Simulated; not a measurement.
# SrSi3Ge3O12: from a guess to a relaxed structure

The task: take a trial cell of SrSi3Ge3O12 to zero force and stress.

Program: an electronic-structure code. Level of theory: DFT PBE, scalar-relativistic, plane waves, PAW. These are calculated values, not measurements.

## (1) Starting point

The structure is cubic, space group Pm-3 (No. 200). Conventional cell: a = 6.611 Å, b = 6.611 Å, c = 6.611 Å, α = 90.00°, β = 90.00°, γ = 90.00°. Around Sr (site symmetry m-3) lie 6 Ge at 3.31 Å and 24 O at 3.57 to 3.62 Å. Si (site symmetry mmm) is surrounded by 4 O at 1.83 to 1.96 Å. Around Ge (site symmetry mmm) lie 4 O at 1.35 to 1.48 Å. O (site symmetry mm2) has 1 Ge at 1.35 Å as nearest neighbours. Around O (site symmetry mm2) lie 1 Ge at 1.48 Å.

As a file:

```
Sr Si Ge O
1.0
     6.61099    0.00000    0.00000
     0.00000    6.61099    0.00000
     0.00000    0.00000    6.61099
Sr Si Ge O
1 3 3 12
Direct
  0.50000 0.50000 0.50000
  0.50000 0.00000 0.00000
  0.00000 0.00000 0.50000
  0.00000 0.50000 0.00000
  0.00000 0.50000 0.50000
  0.50000 0.50000 0.00000
  0.50000 0.00000 0.50000
  0.50000 0.29580 0.00000
  0.50000 0.70420 0.00000
  0.50000 0.00000 0.72322
  0.50000 0.00000 0.27678
  0.00000 0.27678 0.50000
  0.00000 0.72322 0.50000
  0.70420 0.00000 0.50000
  0.29580 0.00000 0.50000
  0.00000 0.50000 0.70420
  0.00000 0.50000 0.29580
  0.72322 0.50000 0.00000
  0.27678 0.50000 0.00000
```

A structure generator made this guess: Its size is a rough estimate.

## (2) A first look at the guess

Input file input.yaml:

```yaml
crystal:
  lattice:
    - [6.61098954, 0.0, 0.0]
    - [0.0, 6.61098954, 0.0]
    - [0.0, 0.0, 6.61098954]
  atoms:
    - { symbol: Sr, position: [0.5, 0.5, 0.5] }
    - { symbol: Si, position: [0.5, 0.0, 0.0] }
    - { symbol: Si, position: [0.0, 0.0, 0.5] }
    - { symbol: Si, position: [0.0, 0.5, 0.0] }
    - { symbol: Ge, position: [0.0, 0.5, 0.5] }
    - { symbol: Ge, position: [0.5, 0.5, 0.0] }
    - { symbol: Ge, position: [0.5, 0.0, 0.5] }
    - { symbol: O, position: [0.5, 0.29580472, 0.0] }
    - { symbol: O, position: [0.5, 0.70419528, 0.0] }
    - { symbol: O, position: [0.5, 0.0, 0.72322176] }
    - { symbol: O, position: [0.5, 0.0, 0.27677824] }
    - { symbol: O, position: [0.0, 0.27677824, 0.5] }
    - { symbol: O, position: [0.0, 0.72322176, 0.5] }
    - { symbol: O, position: [0.70419528, 0.0, 0.5] }
    - { symbol: O, position: [0.29580472, 0.0, 0.5] }
    - { symbol: O, position: [0.0, 0.5, 0.70419528] }
    - { symbol: O, position: [0.0, 0.5, 0.29580472] }
    - { symbol: O, position: [0.72322176, 0.5, 0.0] }
    - { symbol: O, position: [0.27677824, 0.5, 0.0] }
basis:
  ecutwfc: 420
kpoints:
  mp_grid: { grid: [4, 4, 4] }
hamiltonian:
  xc: pbe
scf:
  occupations: { method: gaussian, width: 0.1 }
  lower_state_search: "off"
output:
  forces: true
  stress: true
  eigenvalues: true
```

The run is started by

```
dft run input.yaml --threads 1 --pin off --max-ram 2560MiB --backend cpu --events-out ev --progress --plain --runs-dir out
```

Standard output, shortened:

```text
[...]
SCF converged after 10 iterations
Free energy (F): -25082.620015 eV
[...]
E sigma→0 (E₀):  -25082.610026 eV
Entropy (-TS):   -0.019978 eV (-1.051 meV/atom)
Fermi energy:    6.730939 eV
[...]
--- Forces (eV/Å), atoms counted from 1 ---
  atom   1  Sr     0.00000000    -0.00000000     0.00000000
  atom   2  Si     0.00000000    -0.00000000     0.00000000
  atom   3  Si     0.00000000     0.00000000     0.00000000
  atom   4  Si     0.00000000     0.00000000     0.00000000
  atom   5  Ge     0.00000000    -0.00000000     0.00000000
  atom   6  Ge    -0.00000000    -0.00000000    -0.00000000
  atom   7  Ge     0.00000000    -0.00000000     0.00000000
  atom   8  O     -0.00000000   -41.81098434     0.00000000
[...]
--- Stress (GPa, compression-positive) ---
       88.056178       0.000000       0.000000
        0.000000      88.056178       0.000000
        0.000000       0.000000      88.056178
  P = ⅓ Tr σ = 88.0562 GPa (880.562 kbar)
--- Band table (eV; the first three rows and the last of 11) ---
[...]
```

Wall time 21 s (1 thread of Arm Neoverse V2, shared host); peak memory 0.62 GiB.

Read-out: pressure 88.1 GPa, largest force 41.81 eV/Å, gap on this mesh none (metal). A cheap, loose relaxation comes first.

## (3) Rough relaxation on the coarse mesh

Edit input.yaml of step 2 so:

```diff
@@ -38 +38,6 @@
   eigenvalues: true
+relax:
+  adjacent_minimum: "off"
+  f_tol: 0.04
+  max_steps: 70
+  cell: { stress_tol: 0.4 }
```

The run is started by

```
dft run input.yaml --threads 1 --pin off --max-ram 2560MiB --backend cpu --events-out ev --progress --plain --runs-dir out
```

Standard output:

```text
Warning: RAYON_NUM_THREADS=1 ignored (pool sized by the plan → 1); use --threads N
Engine: dft, aarch64-unknown-linux-gnu
Pseudopotentials: kind: paw
Pseudopotential: Sr, paw, valence charge 10, recommended cutoff 420 eV (normal), Sr.paw
Pseudopotential: Si, paw, valence charge 4, recommended cutoff 420 eV (normal), Si.paw
Pseudopotential: Ge, paw, valence charge 14, recommended cutoff 420 eV (normal), Ge.paw
Pseudopotential: O, paw, valence charge 6, recommended cutoff 420 eV (normal), O.paw
Functional definition: PBE
  parameter kappa = 0.804
  parameter beta = 0.06672455060314922
  exchange = pbe_x(kappa = kappa, mu = beta*pi^2/3)
  correlation = pbe_c(beta = beta)
Crystal: 19 atoms, lattice volume = 288.935 Å³
Basis set: ecut = 420 eV, 5695 PW (Γ), exchange–correlation on 90×90×90 points (8 copies of the dense FFT grid, shifted against one another)
Bands: 87, of which v1, the nominal top of the filled ones, is band 68 counted from 1 (67 counted from 0)
Symmetry: 24 space group operations
Space group: Pm-3 (ITA 200), of the structure as read, at distance tolerance 6.6e-5 Å
k-points: 11 of 64
Non-local potential: Sr, projectors of the file, l = 0: 3, l = 1: 2, l = 2: 2
Non-local potential: Si, projectors of the file, l = 0: 2, l = 1: 2, l = 2: 2
Non-local potential: Ge, projectors of the file, l = 0: 2, l = 1: 2, l = 2: 3, l = 3: 1
Non-local potential: O, projectors of the file, l = 0: 2, l = 1: 2, l = 2: 1
PAW form: soft (Blöchl's): semilocal exchange-correlation on the pseudo side does not see the compensation charge
PAW one-centre angular grid: Sr, 110 points (default); XC on 64 Gauss nodes
PAW one-centre angular grid: Si, 110 points (default); XC on 64 Gauss nodes
PAW one-centre angular grid: Ge, 590 points (default); XC on 64 Gauss nodes
PAW one-centre angular grid: O, 110 points (default); XC on 64 Gauss nodes
Initial density: superposition of atomic densities (neutral atoms: chi_scale 0, normalization atom), corrected by the library's trained network
Initial wavefunctions: pseudopotential atomic-orbital guess
Functional: x = pbe(κ = 0.804, μ = 0.2195149727645171), c = pbe(β = 0.06672455060314922)
SCF iter   1: F=—  HF=-25082.928766 eV  |F-HF|=—  |Δ(HF+E_count)|=         —  Δρ=1.71e-2  dr2=1.84e0  ethr=1.77e-3  ⟨swp⟩=8.2  Hψ=4709  notcnv=0  defer=3
preconditioner: auto → LDOS  [metal: Δε(μ)=0.016 eV  Ē_g=15.339 eV  σ=0.100 eV  W_gap=0.09  n_scr=80 (ndim 8)  ℏωp=24.1 eV  f_vac=0.195  D(μ)=6.04/eV (n_scr^D=32)  β→1.0]
SCF iter   2: F=—  HF=-25082.669982 eV  |F-HF|=—  |Δ(HF+E_count)|=   2.59e-1  Δρ=9.82e-3  dr2=2.21e-1  ethr=1.35e-3  ⟨swp⟩=2.8  Hψ=1544  notcnv=0  defer=101
SCF iter   3: F=—  HF=-25082.635209 eV  |F-HF|=—  |Δ(HF+E_count)|=   3.48e-2  Δρ=4.95e-3  dr2=8.77e-2  ethr=1.63e-4  ⟨swp⟩=2.1  Hψ=1538  notcnv=0  defer=101
SCF iter   4: F=—  HF=-25082.622204 eV  |F-HF|=—  |Δ(HF+E_count)|=   1.30e-2  Δρ=1.72e-3  dr2=1.84e-2  ethr=6.45e-5  ⟨swp⟩=1.4  Hψ=1100  notcnv=0  defer=101
SCF iter   5: F=—  HF=-25082.619837 eV  |F-HF|=—  |Δ(HF+E_count)|=   2.37e-3  Δρ=5.04e-4  dr2=1.39e-3  ethr=1.35e-5  ⟨swp⟩=2.0  Hψ=1202  notcnv=0  defer=101
SCF iter   6: F=—  HF=-25082.619840 eV  |F-HF|=—  |Δ(HF+E_count)|=   3.37e-6  Δρ=1.37e-4  dr2=8.60e-5  ethr=1.02e-6  ⟨swp⟩=2.0  Hψ=1203  notcnv=0  defer=101
SCF iter   7: F=—  HF=-25082.620009 eV  |F-HF|=—  |Δ(HF+E_count)|=   1.69e-4  Δρ=5.60e-5  dr2=1.18e-5  ethr=6.32e-8  ⟨swp⟩=2.5  Hψ=1607  notcnv=0  defer=101
SCF iter   8: F=—  HF=-25082.620016 eV  |F-HF|=—  |Δ(HF+E_count)|=   6.23e-6  Δρ=1.77e-5  dr2=7.28e-7  ethr=8.71e-9  ⟨swp⟩=2.6  Hψ=1589  notcnv=0  defer=101
SCF iter   9: F=—  HF=-25082.620015 eV  |F-HF|=—  |Δ(HF+E_count)|=   2.74e-7  Δρ=9.27e-6  dr2=2.93e-7  ethr=7.35e-11  ⟨swp⟩=13.4  Hψ=5629  notcnv=0
SCF iter  10: F=-25082.620015 eV  HF=-25082.620015 eV  |F-HF|=1.89e-8  |Δ(HF+E_count)|=   1.42e-8  Δρ=2.84e-6  dr2=5.62e-8  ethr=7.35e-11  ⟨swp⟩=2.6  Hψ=3323  notcnv=0
SCF 1 converged in 10 iterations: F = -25082.620015 eV  dr2 = 5.62e-8
relax step   1: F+E_penalty+E_count = -25082.62001543 eV  Δ(F+E_penalty+E_count) = +0.000e0 eV  max|allowed force component| = 4.181e1 eV/Å  Δτ_max = 0.0000 Å  P = +88.056 GPa  Ω = 288.935 Å³  (10 SCF iters, dr2 threshold 1.00e-7 eV, accepted)
[... from here on, the SCF cycles and remarks between the steps are left out ...]
relax step   2: F+E_penalty+E_count = -25127.99168624 eV  Δ(F+E_penalty+E_count) = -4.537e1 eV  max|allowed force component| = 1.306e1 eV/Å  Δτ_max = 0.1606 Å  P = +20.501 GPa  Ω = 315.814 Å³  energy of the carried Pulay correction = -7.747e-2 eV  (8 SCF iters, dr2 threshold 1.90e-6 eV, accepted)
relax step   3: F+E_penalty+E_count = -25136.87636676 eV  Δ(F+E_penalty+E_count) = -8.885e0 eV  max|allowed force component| = 5.655e0 eV/Å  Δτ_max = 0.1000 Å  P = +12.740 GPa  Ω = 309.463 Å³  energy of the carried Pulay correction = -5.979e-2 eV  (9 SCF iters, dr2 threshold 1.90e-6 eV, accepted)
relax step   4: F+E_penalty+E_count = -25139.49271418 eV  Δ(F+E_penalty+E_count) = -2.616e0 eV  max|allowed force component| = 1.127e-1 eV/Å  Δτ_max = 0.1029 Å  P = +4.374 GPa  Ω = 323.841 Å³  energy of the carried Pulay correction = -9.930e-2 eV  (8 SCF iters, dr2 threshold 1.90e-6 eV, accepted)
relax step   5: F+E_penalty+E_count = -25139.60479311 eV  Δ(F+E_penalty+E_count) = -1.121e-1 eV  max|allowed force component| = 4.387e-1 eV/Å  Δτ_max = 0.0062 Å  P = -0.049 GPa  Ω = 335.496 Å³  energy of the carried Pulay correction = -1.300e-1 eV  (7 SCF iters, dr2 threshold 1.90e-6 eV, accepted)
relax step   6: F+E_penalty+E_count = -25139.61968770 eV  Δ(F+E_penalty+E_count) = -1.489e-2 eV  max|allowed force component| = 1.598e-1 eV/Å  Δτ_max = 0.0055 Å  P = +0.082 GPa  Ω = 335.423 Å³  energy of the carried Pulay correction = -1.298e-1 eV  (5 SCF iters, dr2 threshold 1.90e-6 eV, accepted)
relax step   7: F+E_penalty+E_count = -25139.62150426 eV  Δ(F+E_penalty+E_count) = -1.817e-3 eV  max|allowed force component| = 7.115e-3 eV/Å  Δτ_max = 0.0057 Å  P = -0.017 GPa  Ω = 335.816 Å³  energy of the carried Pulay correction = -1.308e-1 eV  (5 SCF iters, dr2 threshold 1.60e-6 eV, accepted)
relax step   8: F+E_penalty+E_count = -25139.92696450 eV  Δ(F+E_penalty+E_count) = -3.055e-1 eV  max|allowed force component| = 1.111e-2 eV/Å  Δτ_max = 0.0000 Å  P = +1.339 GPa  Ω = 335.816 Å³  stress off target by 1.34e0 GPa  SCF on the basis re-selected at this cell (its energy is not comparable with the rows above)  (8 SCF iters)
relax step   9: F+E_penalty+E_count = -25139.93459973 eV  Δ(F+E_penalty+E_count) = -7.635e-3 eV  max|allowed force component| = 2.958e-3 eV/Å  Δτ_max = 0.0010 Å  P = +0.189 GPa  Ω = 339.740 Å³  energy of the carried Pulay correction = -1.089e-2 eV  (6 SCF iters, dr2 threshold 1.90e-6 eV, accepted)
relax step  10: F+E_penalty+E_count = -25139.94540392 eV  Δ(F+E_penalty+E_count) = -1.080e-2 eV  max|allowed force component| = 2.702e-3 eV/Å  Δτ_max = 0.0000 Å  P = +0.201 GPa  Ω = 339.740 Å³  stress off target by 2.01e-1 GPa  SCF on the basis re-selected at this cell (its energy is not comparable with the rows above)  (6 SCF iters)
basis re-selected at this cell: Δ(F+E_penalty+E_count) = -1.080e-2 eV, ΔP = +0.012 GPa vs the last step (what re-selecting the basis moved, of the pressure what is left beyond the Pulay correction that the steps carried, after the strain that the cell walked since its last selection, with what the two solves' SCF thresholds leave and, on support functions, any second-order correction that the steps lacked; it is no measure of the basis error at this ecutwfc). This SCF's stress stands 2.01e-1 GPa from its target on what of the cell is left free (relax.cell.stress_tol is 4.00e-1 GPa) and its largest allowed force component is 2.70e-3 eV/Å (relax.f_tol is 4.00e-2 eV/Å): within both
SCF converged after 6 iterations
Free energy (F): -25139.945404 eV
Harris-Foulkes:  -25139.945404 eV  (|F-HF|=1.79e-9)
Internal energy: -25139.935282 eV  (E = F + TS)
E sigma→0 (E₀):  -25139.940343 eV
Entropy (-TS):   -0.010122 eV (-0.533 meV/atom)
Fermi energy:    4.575335 eV
--- Per-component energies (eV) ---
  E_band       = -1181.310033
  E_kinetic    = 2817.243074
  E_local      = -17859.500790  (includes V_loc(G=0)·N_el)
  E_nonlocal   = 2123.129693
  E_hartree    = 7399.674349
  E_xc         = -1441.281257
  E_vxc        = -1614.343755  (∫ρ·V_xc dr)
  E_paw        = -12210.216125  (= ΣΔE_a)
  E_vpaw       = -1447.220089  (= ΣTr[D̂ρ^β])
  E_aug_tail   = 0.029912  (compensation charges beyond the density's cutoff)
  E_ewald      = -5969.014138
  E_smearing   = -0.010122  (= −TS)
  E_closure    = -0.000000  (closes the sum)
  Σ components = -25139.945404   (vs F -25139.945404, Δ=0.00e0)
--- Forces (eV/Å), atoms counted from 1 ---
  atom   1  Sr     0.00000000    -0.00000000    -0.00000000
  atom   2  Si     0.00000000    -0.00000000     0.00000000
  atom   3  Si    -0.00000000    -0.00000000     0.00000000
  atom   4  Si    -0.00000000    -0.00000000    -0.00000000
  atom   5  Ge     0.00000000    -0.00000000    -0.00000000
  atom   6  Ge    -0.00000000     0.00000000     0.00000000
  atom   7  Ge     0.00000000    -0.00000000     0.00000000
  atom   8  O     -0.00000000    -0.00270230     0.00000000
  atom   9  O      0.00000000     0.00270230    -0.00000000
  atom  10  O      0.00000000     0.00000000    -0.00012794
  atom  11  O     -0.00000000    -0.00000000     0.00012794
  atom  12  O     -0.00000000     0.00012794     0.00000000
  atom  13  O      0.00000000    -0.00012794     0.00000000
  atom  14  O      0.00270230    -0.00000000     0.00000000
  atom  15  O     -0.00270230     0.00000000    -0.00000000
  atom  16  O     -0.00000000     0.00000000     0.00270230
  atom  17  O      0.00000000    -0.00000000    -0.00270230
  atom  18  O     -0.00012794    -0.00000000     0.00000000
  atom  19  O      0.00012794     0.00000000    -0.00000000
  max |Σ_I F_I| component: 2.08e-17 eV/Å
--- Stress (GPa, compression-positive) ---
        0.201024      -0.000000      -0.000000
       -0.000000       0.201024       0.000000
       -0.000000      -0.000000       0.201024
  P = ⅓ Tr σ = 0.2010 GPa (2.010 kbar)
--- Band table (eV; the first three rows and the last of 11) ---
  k-point 0: bands = ["-33.2692", "-21.4003", "-21.3970", "-21.3970", "-21.3844", "-21.3844", "-21.3731", "-21.1906", "-21.1906", "-21.1906", "-21.1897", "-21.1897", "-21.1897", "-21.0216", "-21.0216", "-21.0216", "-16.4483", "-15.8380", "-15.8380", "-15.1998", "-15.1998", "-15.1998", "-14.8058", "-14.8058", "-14.8058", "-14.8044", "-14.8044", "-14.8044", "-14.1992", "-14.1992", "-13.0165", "-7.6759", "-5.8365", "-5.8365", "-3.4378", "-3.4378", "-3.4378", "-3.3615", "-3.3615", "-3.3615", "-2.0259", "-2.0259", "-0.5167", "-0.5167", "-0.5167", "-0.4355", "-0.4355", "-0.4355", "0.0811", "0.0811", "0.0811", "0.1196", "0.1196", "0.1196", "0.7543", "1.7355", "1.7355", "1.7355", "2.1516", "2.1516", "2.1516", "2.2501", "2.2501", "2.2501", "2.7786", "2.8218", "2.8218", "2.8218", "4.9755", "4.9755", "6.1943", "6.3055", "6.3055", "6.3055", "7.0453", "7.0453", "7.0453", "7.6367", "7.9036", "7.9036", "8.1796", "8.1796", "8.1796", "9.4089", "9.4089", "10.5810", "10.5810"]
[... 3 lines left out ...]
--- Relaxed structure (8 steps of the walk, 8 accepted, 2 SCFs on fresh bases) ---
  F+E_penalty+E_count = -25139.94540392 eV   max|allowed force component| = 2.702e-3 eV/Å   (the final SCF, on the basis selected at the relaxed cell)
  cell:  # Å, volume = 339.7404 Å³
    - [6.977755080159179, -1.7253122418468986e-33, -1.6691392851356046e-33]
    - [4.630256574630979e-33, 6.977755080159179, 0.0]
    - [-6.4197664812907865e-34, 0.0, 6.977755080159179]
  atoms:
    - { symbol: Sr, position: [0.49999999999999994, 0.49999999999999994, 0.49999999999999994] }
    - { symbol: Si, position: [0.49999999999999994, 4.626525837543286e-19, 3.4526312220472285e-19] }
    - { symbol: Si, position: [-2.2096839821102063e-19, 4.626525837543334e-19, 0.49999999999999994] }
    - { symbol: Si, position: [-2.209683982110289e-19, 0.49999999999999994, 3.4526312220472444e-19] }
    - { symbol: Ge, position: [-2.209683982110275e-19, 0.49999999999999994, 0.49999999999999994] }
    - { symbol: Ge, position: [0.49999999999999994, 0.49999999999999994, 3.452631222047224e-19] }
    - { symbol: Ge, position: [0.49999999999999994, 4.626525837543238e-19, 0.49999999999999994] }
    - { symbol: O, position: [0.49999999999999994, 0.24012482884464229, 3.4526312220472304e-19] }
    - { symbol: O, position: [0.49999999999999994, 0.7598751711553575, 3.4526312220472324e-19] }
    - { symbol: O, position: [0.49999999999999994, 4.626525837543276e-19, 0.7599027045759025] }
    - { symbol: O, position: [0.49999999999999994, 4.626525837543278e-19, 0.24009729542409736] }
    - { symbol: O, position: [-2.209683982110257e-19, 0.24009729542409736, 0.49999999999999994] }
    - { symbol: O, position: [-2.209683982110241e-19, 0.7599027045759025, 0.49999999999999994] }
    - { symbol: O, position: [0.7598751711553575, 4.6265258375433e-19, 0.49999999999999994] }
    - { symbol: O, position: [0.24012482884464229, 4.626525837543279e-19, 0.49999999999999994] }
    - { symbol: O, position: [-2.2096839821102973e-19, 0.49999999999999994, 0.7598751711553575] }
    - { symbol: O, position: [-2.2096839821102925e-19, 0.49999999999999994, 0.24012482884464229] }
    - { symbol: O, position: [0.7599027045759025, 0.49999999999999994, 3.4526312220472353e-19] }
    - { symbol: O, position: [0.24009729542409736, 0.49999999999999994, 3.4526312220472237e-19] }
```

Run time: 3.6 min. Hardware: 1 thread of Arm Neoverse V2, shared host; peak memory 0.7 GiB.

Relaxation path:

```csv
step,energy from step 1 (eV/cell),largest force component (eV/Å),pressure (GPa),volume (Å³)
1,0.0000,41.8110,88.06,288.93
2,-45.3717,13.0587,20.50,315.81
3,-54.2564,5.6550,12.74,309.46
4,-56.8727,0.1127,4.37,323.84
5,-56.9848,0.4387,-0.05,335.50
6,-56.9997,0.1598,0.08,335.42
7,-57.0015,0.0071,-0.02,335.82
8,-57.3069,0.0111,1.34,335.82
9,-57.3146,0.0030,0.19,339.74
10,-57.3254,0.0027,0.20,339.74
```

Step 1 is the start. Steps 8, 10 each repeat the geometry before them on a plane-wave basis chosen anew, so the energy can jump there without any move.

|  | before | after | change |
| --- | --- | --- | --- |
| a (Å) | 6.611 | 6.978 | +5.5 % |
| b (Å) | 6.611 | 6.978 | +5.5 % |
| c (Å) | 6.611 | 6.978 | +5.5 % |
| volume (Å³/atom) | 15.21 | 17.88 | +17.6 % |
| shortest distance (Å) | 1.350 | 1.675 | +24.1 % |
| space group (0.01 Å) | Pm-3 | Pm-3m | changed |

(Part 1 of 2 ends here.)
